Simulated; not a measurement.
# SbAs (Stibarsen): how the settings move a single-point run

How sensitive is a single-point run of SbAs (Stibarsen) to its settings? A reference run comes first, then five runs with altered input.

Method: reference: DFT, HSE06, plane waves, PAW.

1 further run of the same task is left out (it didn't finish). Runs told in other sessions of the task aren't counted.

### Step 1. The starting structure

Symmetry: R-3m, No. 166, trigonal system. Conventional cell: a = 4.086 Å, b = 4.086 Å, c = 10.150 Å, α = 90.00°, β = 90.00°, γ = 120.00°. Sb (site symmetry -3m) has 6 As at 2.90 Å in its first shell of neighbours. As (site symmetry -3m) has 6 Sb at 2.90 Å in its first shell of neighbours.

As a file:

```cif
data_structure
_symmetry_space_group_name_H-M 'P 1'
_symmetry_Int_Tables_number 1
_cell_length_a 4.1246
_cell_length_b 4.1246
_cell_length_c 4.1246
_cell_angle_alpha 59.385
_cell_angle_beta 59.385
_cell_angle_gamma 59.385
_cell_volume 48.92
loop_
_atom_site_label
_atom_site_type_symbol
_atom_site_fract_x
_atom_site_fract_y
_atom_site_fract_z
_atom_site_occupancy
Sb1 Sb 0.50000 0.50000 0.50000 1
As1 As 0.00000 0.00000 0.00000 1
```

### Step 2. Baseline

The input, input.yaml:

```yaml
crystal:
  lattice:
    - [2.043091503, 1.1795794292, 3.3833101021]
    - [-2.043091503, 1.1795794292, 3.3833101021]
    - [0.0, -2.3591588584, 3.3833101021]
  atoms:
    - { symbol: Sb, position: [0.5, 0.5, 0.5] }
    - { symbol: As, position: [0.0, 0.0, 0.0] }
kpoints:
  mp_grid: { grid: [4, 4, 4] }
hamiltonian:
  xc: hse06
scf:
  occupations: { method: fermi_dirac, width: 0.02 }
  n_extra_bands: 4
output:
  forces: true
  stress: true
  eigenvalues: true
```

Started as:

```bash
$ dft run input.yaml --threads 4 --pin off --max-ram 3686MiB --backend cpu --events-out ev --progress --plain --runs-dir out
```

The log of the run (excerpt; [...] marks lines left out):

```text
Warning: output.stress: scf.convergence.dr2_threshold = 1e-7 eV (the SCF's general default) is looser than the 2e-10 eV advised for a printed stress (1e-10 eV for each atom of the cell: 2). What an SCF threshold leaves in a stress goes as its square root, and in the free energy as the [...]
Warning: output.stress: scf.exx.energy_threshold = 1e-6 eV is looser than the 2e-8 eV advised for a stress under a hybrid functional (1e-8 eV for each atom of the cell: 2). Every SCF of the exchange loop can meet its threshold on dr2 while the loop round them stops early: no threshold on [...]
Warning: RAYON_NUM_THREADS=4 ignored (pool sized by the plan → 4); use --threads N
scf.n_extra_bands = 4 over 15 filled bands (N_el = 30.0): the run solves 19 bands
[...]
Pseudopotentials: kind: paw
Pseudopotential: Sb, paw, valence charge 15, recommended cutoff 420 eV (normal), Sb.paw
Pseudopotential: As, paw, valence charge 15, recommended cutoff 420 eV (normal), As.paw
Functional definition: HSE06
[...]
Crystal: 2 atoms, lattice volume = 48.922 Å³
Basis set: ecut = 420 eV, 941 PW (Γ), exchange–correlation on 60×60×60 points (8 copies of the dense FFT grid, shifted against one another)
Bands: 19, of which v1, the nominal top of the filled ones, is band 15 counted from 1 (14 counted from 0)
Symmetry: 12 space group operations
Space group: R-3m (ITA 166), of the structure as read, at distance tolerance 3.7e-5 Å
k-points: 13 of 64
[...]
SCF iter   1: F=—  HF=-11340.564400 eV  |F-HF|=—  |Δ(HF+E_count)|=         —  Δρ=3.89e-3  dr2=1.53e-2  ethr=1.77e-3  ⟨swp⟩=7.5  Hψ=979  notcnv=0
[...]
Frozen-core exchange: fock
[...]
SCF 2 stopped early in 5 iterations: F = -11345.819319 eV  dr2 = 1.58e-6
hybrid outer 1: dexx = +5.402e-3 eV, tail = 6.23e-5 eV
[...]
Frozen-core exchange: fock
[...]
SCF iter   5: F=-11345.819360 eV  HF=-11345.819360 eV  |F-HF|=5.35e-10  |Δ(HF+E_count)|=   4.88e-9  Δρ=9.44e-7  dr2=4.15e-10  ethr=4.35e-11  ⟨swp⟩=3.2  Hψ=511  notcnv=0
[...]
hybrid outer 2: dexx = +3.658e-7 eV, tail = 1.82e-8 eV, Δε = 2.16e-3 eV (about 7.34e-5 eV left of the loop's levels)
hybrid SCF converged: 2 outer / 10 inner (+7 warm-up), last move |dexx| = 3.66e-7 eV, tail = 1.82e-8 eV
Stability not checked: this state was not tested for a lower state beside it, because the functional holds exact exchange (a hybrid, or Hartree-Fock), whose exchange loop this test does not read (fock_operator; see scf.lower_state_search)
Free energy (F): -11345.819360 eV
Frozen-core exchange: fock
[...]
E sigma→0 (E₀):  -11345.818642 eV
Entropy (-TS):   -0.001435 eV (-0.718 meV/atom)
Fermi energy:    10.720026 eV
[...]
--- Forces (eV/Å), atoms counted from 1 ---
  atom   1  Sb     0.00000000     0.00000000     0.00000000
  atom   2  As     0.00000000     0.00000000     0.00000000
[...]
--- Stress (GPa, compression-positive) ---
       -1.810906       0.000000       0.000000
        0.000000      -1.810906      -0.000000
        0.000000       0.000000      -2.128910
  P = ⅓ Tr σ = -1.9169 GPa (-19.169 kbar)
--- Band table (eV; the first three rows and the last of 13) ---
  k-point 0: bands = ["-28.8956", "-28.8956", "-28.8893", "-28.8836", "-28.8836", "-21.0599", "-21.0599", "-21.0548", "-21.0440", "-21.0440", "-4.5340", "5.5797", "8.5127", "8.6950", "8.6950", "15.0703", "15.0703", "15.1448", "16.4693"]
[...]
```

It took 13 s on 4 threads of Arm Neoverse N1, shared host; peak memory 0.78 GiB.

### Step 3. Changing settings: ecutfock_ratio 4

Changes to input.yaml since step 2:

```diff
@@ -15,2 +15,3 @@
   n_extra_bands: 4
+  exx: { ecutfock_ratio: 4 }
 output:
```

Started as:

```bash
$ dft run input.yaml --threads 4 --pin off --max-ram 3686MiB --backend cpu --events-out ev --progress --plain --runs-dir out
```

The log of the run (excerpt; [...] marks lines left out):

```text
Warning: output.stress: scf.convergence.dr2_threshold = 1e-7 eV (the SCF's general default) is looser than the 2e-10 eV advised for a printed stress (1e-10 eV for each atom of the cell: 2). What an SCF threshold leaves in a stress goes as its square root, and in the free energy as the [...]
Warning: output.stress: scf.exx.energy_threshold = 1e-6 eV is looser than the 2e-8 eV advised for a stress under a hybrid functional (1e-8 eV for each atom of the cell: 2). Every SCF of the exchange loop can meet its threshold on dr2 while the loop round them stops early: no threshold on [...]
Warning: RAYON_NUM_THREADS=4 ignored (pool sized by the plan → 4); use --threads N
scf.n_extra_bands = 4 over 15 filled bands (N_el = 30.0): the run solves 19 bands
[...]
[... 4 set-up lines as earlier in the session ...]
[...]
Crystal: 2 atoms, lattice volume = 48.922 Å³
Basis set: ecut = 420 eV, 941 PW (Γ), exchange–correlation on 60×60×60 points (8 copies of the dense FFT grid, shifted against one another)
[...]
hybrid outer 2: dexx = +3.658e-7 eV, tail = 1.82e-8 eV, Δε = 2.16e-3 eV (about 7.34e-5 eV left of the loop's levels)
hybrid SCF converged: 2 outer / 10 inner (+7 warm-up), last move |dexx| = 3.66e-7 eV, tail = 1.82e-8 eV
Stability not checked: this state was not tested for a lower state beside it, because the functional holds exact exchange (a hybrid, or Hartree-Fock), whose exchange loop this test does not read (fock_operator; see scf.lower_state_search)
Free energy (F): -11345.819361 eV
Frozen-core exchange: fock
[...]
E sigma→0 (E₀):  -11345.818643 eV
Entropy (-TS):   -0.001435 eV (-0.718 meV/atom)
Fermi energy:    10.720027 eV
[...]
--- Forces (eV/Å), atoms counted from 1 ---
  atom   1  Sb     0.00000000     0.00000000     0.00000000
  atom   2  As     0.00000000     0.00000000     0.00000000
[...]
--- Stress (GPa, compression-positive) ---
       -1.810865       0.000000       0.000000
        0.000000      -1.810865      -0.000000
        0.000000       0.000000      -2.128854
  P = ⅓ Tr σ = -1.9169 GPa (-19.169 kbar)
--- Band table (eV; the first three rows and the last of 13) ---
  k-point 0: bands = ["-28.8956", "-28.8956", "-28.8893", "-28.8836", "-28.8836", "-21.0599", "-21.0599", "-21.0548", "-21.0440", "-21.0440", "-4.5340", "5.5797", "8.5127", "8.6950", "8.6950", "15.0703", "15.0703", "15.1448", "16.4693"]
[...]
```

Run time: 13 s. Hardware: 4 threads of Arm Neoverse N1, shared host; peak memory 0.81 GiB.

The run with the changed ecutfock ratio converges; its total energy is not set against the reference here.

### Step 4. Changing settings: exchange pbe, correlation pbe, coeff 0.4, omega 0.2078

Changes to input.yaml since step 2:

```diff
@@ -11,3 +11,6 @@
 hamiltonian:
-  xc: hse06
+  xc:
+    exchange: pbe
+    correlation: pbe
+    exx: { coeff: 0.4, omega: 0.2078 }
 scf:
```

Started as:

```bash
$ dft run input.yaml --threads 4 --pin off --max-ram 3686MiB --backend cpu --events-out ev --progress --plain --runs-dir out
```

The log of the run (excerpt; [...] marks lines left out):

```text
Warning: output.stress: scf.convergence.dr2_threshold = 1e-7 eV (the SCF's general default) is looser than the 2e-10 eV advised for a printed stress (1e-10 eV for each atom of the cell: 2). What an SCF threshold leaves in a stress goes as its square root, and in the free energy as the [...]
Warning: output.stress: scf.exx.energy_threshold = 1e-6 eV is looser than the 2e-8 eV advised for a stress under a hybrid functional (1e-8 eV for each atom of the cell: 2). Every SCF of the exchange loop can meet its threshold on dr2 while the loop round them stops early: no threshold on [...]
Warning: RAYON_NUM_THREADS=4 ignored (pool sized by the plan → 4); use --threads N
scf.n_extra_bands = 4 over 15 filled bands (N_el = 30.0): the run solves 19 bands
[...]
[... 3 set-up lines as earlier in the session ...]
Functional definition: unnamed
[...]
Crystal: 2 atoms, lattice volume = 48.922 Å³
Basis set: ecut = 420 eV, 941 PW (Γ), exchange–correlation on 60×60×60 points (8 copies of the dense FFT grid, shifted against one another)
[...]
at 15 of the mixer's solves, all of them in the SCFs whose states led to this one, it left a direction of its history that read negative out of its fit and stepped the other way along it
hybrid SCF converged: 7 outer / 58 inner (+7 warm-up), last move |dexx| = 6.38e-11 eV, tail = 1.85e-10 eV
Stability not checked: this state was not tested for a lower state beside it, because the functional holds exact exchange (a hybrid, or Hartree-Fock), whose exchange loop this test does not read (fock_operator; see scf.lower_state_search)
Free energy (F): -11349.023849 eV
Frozen-core exchange: fock
[...]
E sigma→0 (E₀):  -11349.022443 eV
Entropy (-TS):   -0.002813 eV (-1.406 meV/atom)
Fermi energy:    10.744229 eV
[...]
--- Forces (eV/Å), atoms counted from 1 ---
  atom   1  Sb     0.00000000     0.00000000    -0.00000000
  atom   2  As     0.00000000    -0.00000000     0.00000000
[...]
--- Stress (GPa, compression-positive) ---
       -3.314845       0.000000       0.000000
        0.000000      -3.314845       0.000000
        0.000000       0.000000      -3.818806
  P = ⅓ Tr σ = -3.4828 GPa (-34.828 kbar)
--- Band table (eV; the first three rows and the last of 13) ---
  k-point 0: bands = ["-31.2281", "-31.2281", "-31.2183", "-31.2142", "-31.2142", "-22.7056", "-22.7056", "-22.6956", "-22.6850", "-22.6850", "-5.5481", "5.3771", "8.2465", "8.4323", "8.4323", "15.3496", "15.3496", "15.4329", "16.6659"]
[...]
```

Wall time 54 s (4 threads of Arm Neoverse N1, shared host); peak memory 0.8 GiB.

A change of functional puts the total energy on another scale; the pressure goes from -1.9 to -3.5 GPa. At this fixed cell a lower pressure means that this functional prefers a smaller volume than the reference. Cost: 127 SCF cycles against 17, 54 s against 13 s.

### Step 5. Changed: exchange pbe, correlation pbe, coeff 0.5, omega 0.3

Changes to input.yaml since step 2:

```diff
@@ -11,3 +11,3 @@
 hamiltonian:
-  xc: hse06
+  xc: { exchange: pbe, correlation: pbe, exx: { coeff: 0.5, omega: 0.3 } }
 scf:
```

Started as:

```bash
$ dft run input.yaml --threads 4 --pin off --max-ram 3686MiB --backend cpu --events-out ev --progress --plain --runs-dir out
```

The log of the run (excerpt; [...] marks lines left out):

```text
Warning: output.stress: scf.convergence.dr2_threshold = 1e-7 eV (the SCF's general default) is looser than the 2e-10 eV advised for a printed stress (1e-10 eV for each atom of the cell: 2). What an SCF threshold leaves in a stress goes as its square root, and in the free energy as the [...]
Warning: output.stress: scf.exx.energy_threshold = 1e-6 eV is looser than the 2e-8 eV advised for a stress under a hybrid functional (1e-8 eV for each atom of the cell: 2). Every SCF of the exchange loop can meet its threshold on dr2 while the loop round them stops early: no threshold on [...]
Warning: RAYON_NUM_THREADS=4 ignored (pool sized by the plan → 4); use --threads N
scf.n_extra_bands = 4 over 15 filled bands (N_el = 30.0): the run solves 19 bands
[...]
[... 4 set-up lines as earlier in the session ...]
[...]
Crystal: 2 atoms, lattice volume = 48.922 Å³
Basis set: ecut = 420 eV, 941 PW (Γ), exchange–correlation on 60×60×60 points (8 copies of the dense FFT grid, shifted against one another)
[...]
hybrid outer 3: dexx = +2.457e-8 eV, tail = 1.43e-8 eV, Δε = 4.10e-4 eV (about 1.25e-4 eV left of the loop's levels), ΔF = 3.37e-29 eV/Å (tail 2.67e-29)
hybrid SCF converged: 3 outer / 15 inner (+7 warm-up), last move |dexx| = 2.46e-8 eV, tail = 1.43e-8 eV
Stability not checked: this state was not tested for a lower state beside it, because the functional holds exact exchange (a hybrid, or Hartree-Fock), whose exchange loop this test does not read (fock_operator; see scf.lower_state_search)
Free energy (F): -11351.196745 eV
Frozen-core exchange: fock
[...]
E sigma→0 (E₀):  -11351.195451 eV
Entropy (-TS):   -0.002589 eV (-1.295 meV/atom)
Fermi energy:    10.725131 eV
[...]
--- Forces (eV/Å), atoms counted from 1 ---
  atom   1  Sb    -0.00000000     0.00000000     0.00000000
  atom   2  As     0.00000000     0.00000000     0.00000000
[...]
--- Stress (GPa, compression-positive) ---
       -3.601684       0.000000       0.000000
        0.000000      -3.601684       0.000000
        0.000000       0.000000      -4.251650
  P = ⅓ Tr σ = -3.8183 GPa (-38.183 kbar)
--- Band table (eV; the first three rows and the last of 13) ---
  k-point 0: bands = ["-32.4347", "-32.4347", "-32.4232", "-32.4193", "-32.4193", "-23.4031", "-23.4031", "-23.3889", "-23.3800", "-23.3800", "-5.8050", "5.4497", "8.2725", "8.4602", "8.4602", "15.3173", "15.3173", "15.4034", "16.6306"]
[...]
```

It took 15 s on 4 threads of Arm Neoverse N1, shared host; peak memory 0.79 GiB.

After a change of functional the difference of the totals has no physical meaning; the pressure goes from -1.9 to -3.8 GPa. At this fixed cell a lower pressure means that this functional prefers a smaller volume than the reference.

### Step 6. Changing settings: exchange pbe, correlation pbe, coeff 0.15, omega 0.5

Changes to input.yaml since step 2:

```diff
@@ -11,3 +11,3 @@
 hamiltonian:
-  xc: hse06
+  xc: { exchange: pbe, correlation: pbe, exx: { coeff: 0.15, omega: 0.5 } }
 scf:
```

Started as:

```bash
$ dft run input.yaml --threads 4 --pin off --max-ram 3686MiB --backend cpu --events-out ev --progress --plain --runs-dir out
```

The log of the run (excerpt; [...] marks lines left out):

```text
Warning: output.stress: scf.convergence.dr2_threshold = 1e-7 eV (the SCF's general default) is looser than the 2e-10 eV advised for a printed stress (1e-10 eV for each atom of the cell: 2). What an SCF threshold leaves in a stress goes as its square root, and in the free energy as the [...]
Warning: output.stress: scf.exx.energy_threshold = 1e-6 eV is looser than the 2e-8 eV advised for a stress under a hybrid functional (1e-8 eV for each atom of the cell: 2). Every SCF of the exchange loop can meet its threshold on dr2 while the loop round them stops early: no threshold on [...]
Warning: RAYON_NUM_THREADS=4 ignored (pool sized by the plan → 4); use --threads N
scf.n_extra_bands = 4 over 15 filled bands (N_el = 30.0): the run solves 19 bands
[...]
[... 4 set-up lines as earlier in the session ...]
[...]
Crystal: 2 atoms, lattice volume = 48.922 Å³
Basis set: ecut = 420 eV, 941 PW (Γ), exchange–correlation on 60×60×60 points (8 copies of the dense FFT grid, shifted against one another)
[...]
hybrid outer 2: dexx = +3.262e-8 eV, tail = 1.38e-8 eV, Δε = 1.36e-3 eV (about 1.22e-4 eV left of the loop's levels)
hybrid SCF converged: 2 outer / 8 inner (+8 warm-up), last move |dexx| = 3.26e-8 eV, tail = 1.38e-8 eV
Stability not checked: this state was not tested for a lower state beside it, because the functional holds exact exchange (a hybrid, or Hartree-Fock), whose exchange loop this test does not read (fock_operator; see scf.lower_state_search)
Free energy (F): -11343.675263 eV
Frozen-core exchange: fock
[...]
E sigma→0 (E₀):  -11343.674346 eV
Entropy (-TS):   -0.001834 eV (-0.917 meV/atom)
Fermi energy:    10.751754 eV
[...]
--- Forces (eV/Å), atoms counted from 1 ---
  atom   1  Sb     0.00000000     0.00000000     0.00000000
  atom   2  As     0.00000000     0.00000000     0.00000000
[...]
--- Stress (GPa, compression-positive) ---
       -0.148954       0.000000       0.000000
        0.000000      -0.148954       0.000000
        0.000000       0.000000      -0.194836
  P = ⅓ Tr σ = -0.1642 GPa (-1.642 kbar)
--- Band table (eV; the first three rows and the last of 13) ---
  k-point 0: bands = ["-26.9411", "-26.9411", "-26.9367", "-26.9310", "-26.9310", "-19.6280", "-19.6280", "-19.6260", "-19.6168", "-19.6168", "-3.4332", "5.8963", "8.8428", "9.0199", "9.0199", "14.7476", "14.7476", "14.8124", "16.2226"]
[...]
```

Wall time 12 s (4 threads of Arm Neoverse N1, shared host); peak memory 0.79 GiB.

After a change of functional the difference of the totals has no physical meaning; the pressure goes from -1.9 to -0.2 GPa. At this fixed cell a higher pressure means that this functional prefers a larger volume than the reference.

### Step 7. Variant: mp_grid.grid [5, 5, 5]

Changes to input.yaml since step 2:

```diff
@@ -9,3 +9,3 @@
 kpoints:
-  mp_grid: { grid: [4, 4, 4] }
+  mp_grid: { grid: [5, 5, 5] }
 hamiltonian:
```

Started as:

```bash
$ dft run input.yaml --threads 4 --pin off --max-ram 3686MiB --backend cpu --events-out ev --progress --plain --runs-dir out
```

The log of the run (excerpt; [...] marks lines left out):

```text
Warning: output.stress: scf.convergence.dr2_threshold = 1e-7 eV (the SCF's general default) is looser than the 2e-10 eV advised for a printed stress (1e-10 eV for each atom of the cell: 2). What an SCF threshold leaves in a stress goes as its square root, and in the free energy as the [...]
Warning: output.stress: scf.exx.energy_threshold = 1e-6 eV is looser than the 2e-8 eV advised for a stress under a hybrid functional (1e-8 eV for each atom of the cell: 2). Every SCF of the exchange loop can meet its threshold on dr2 while the loop round them stops early: no threshold on [...]
Warning: RAYON_NUM_THREADS=4 ignored (pool sized by the plan → 4); use --threads N
scf.n_extra_bands = 4 over 15 filled bands (N_el = 30.0): the run solves 19 bands
[...]
[... 4 set-up lines as earlier in the session ...]
[...]
Crystal: 2 atoms, lattice volume = 48.922 Å³
Basis set: ecut = 420 eV, 941 PW (Γ), exchange–correlation on 60×60×60 points (8 copies of the dense FFT grid, shifted against one another)
[...]
hybrid outer 2: dexx = +1.549e-6 eV, tail = 2.93e-8 eV, Δε = 3.64e-3 eV (about 1.46e-4 eV left of the loop's levels)
hybrid SCF converged: 2 outer / 11 inner (+6 warm-up), last move |dexx| = 1.55e-6 eV, tail = 2.93e-8 eV
Stability not checked: this state was not tested for a lower state beside it, because the functional holds exact exchange (a hybrid, or Hartree-Fock), whose exchange loop this test does not read (fock_operator; see scf.lower_state_search)
Free energy (F): -11345.777899 eV
Frozen-core exchange: fock
[...]
E sigma→0 (E₀):  -11345.776851 eV
Entropy (-TS):   -0.002096 eV (-1.048 meV/atom)
Fermi energy:    10.902731 eV
[...]
--- Forces (eV/Å), atoms counted from 1 ---
  atom   1  Sb     0.00000000     0.00000000     0.00000000
  atom   2  As    -0.00000000     0.00000000     0.00000000
[...]
--- Stress (GPa, compression-positive) ---
       -0.797835       0.000000       0.000000
        0.000000      -0.797835       0.000000
        0.000000      -0.000000      -1.008129
  P = ⅓ Tr σ = -0.8679 GPa (-8.679 kbar)
--- Band table (eV; the first three rows and the last of 19) ---
  k-point 0: bands = ["-28.6990", "-28.6990", "-28.6916", "-28.6882", "-28.6882", "-21.1616", "-21.1616", "-21.1526", "-21.1514", "-21.1514", "-4.5070", "5.6143", "8.5489", "8.7410", "8.7410", "15.0615", "15.0615", "15.1379", "16.4765"]
[...]
```

It took 20 s on 4 threads of Arm Neoverse N1, shared host; peak memory 1.1 GiB.

Changing the k-point mesh moves the energy by +20.7 meV/atom, and the pressure goes from -1.9 to -0.9 GPa and the mesh shows a spacing of 0.05 eV at the Fermi level, which on a coarse mesh need not be a gap. The energy is not variational in the mesh, so the sign tells nothing. A gap read on a mesh depends on which points the mesh holds, and a coarse mesh shifts the density too. Cost: 20 s against 13 s.

### Step 8. Comparison

| run | ending | energy change | pressure (GPa) | gap (eV) | force (eV/Å) | cycles | time |
| --- | --- | --- | --- | --- | --- | --- | --- |
| reference | converged | 0 | -1.9 | 0.00 | 0.00 | 17 | 13 s |
| 1: ecutfock_ratio 4 | converged | - | -1.9 | 0.00 | 0.00 | 17 | 13 s |
| 2: exchange pbe, correlation pbe, coeff 0.4, omega 0.2078 | converged | not comparable | -3.5 | 0.00 | 0.00 | 127 | 54 s |
| 3: exchange pbe, correlation pbe, coeff 0.5, omega 0.3 | converged | not comparable | -3.8 | 0.00 | 0.00 | 22 | 15 s |
| 4: exchange pbe, correlation pbe, coeff 0.15, omega 0.5 | converged | not comparable | -0.2 | 0.00 | 0.00 | 16 | 12 s |
| 5: mp_grid.grid [5, 5, 5] | converged | +20.7 meV/atom | -0.9 | 0.05 | 0.00 | 17 | 20 s |

Residual by cycle in the longest SCF loop of each run; runs are numbered as in the table. The quantity is the density residual dr2, in eV.

| cycle | reference | run 1 | run 2 | run 3 | run 4 | run 5 |
| --- | --- | --- | --- | --- | --- | --- |
| 1 | 0.0153 | 0.0153 | 1.6e-4 | 0.0164 | 0.0147 | 9.4e-4 |
| 2 | 0.00343 | 0.00343 | 9.1e-6 | 0.00348 | 0.0034 | 2.3e-4 |
| 4 | 3.6e-6 | 3.6e-6 | 5.1e-6 | 3.9e-6 | 3.5e-6 | 2.6e-7 |
| 5 | 4.1e-7 | 4.1e-7 | 3.7e-6 | 2.5e-7 | 4.7e-7 | 8.6e-9 |
| 7 | 8.0e-10 | 8.0e-10 | 6.4e-6 | 8.6e-10 | 1.1e-9 | - |
| 8 | - | - | 5.6e-6 | - | 3.6e-11 | - |
| 10 | - | - | 2.4e-7 | - | - | - |
| 11 | - | - | 9.5e-9 | - | - | - |
| 13 | - | - | 5.4e-9 | - | - | - |
| 14 | - | - | 9.2e-10 | - | - | - |
| 16 | - | - | 2.8e-11 | - | - | - |
| 17 | - | - | 5.4e-14 | - | - | - |

What this shows: «mp_grid.grid [5, 5, 5]» moves the energy by +20.7 meV/atom. Of the variants the dearest is «exchange pbe, correlation pbe, coeff 0.4, omega 0.2078» (54 s), the cheapest «exchange pbe, correlation pbe, coeff 0.15, omega 0.5» (12 s), on a shared host.
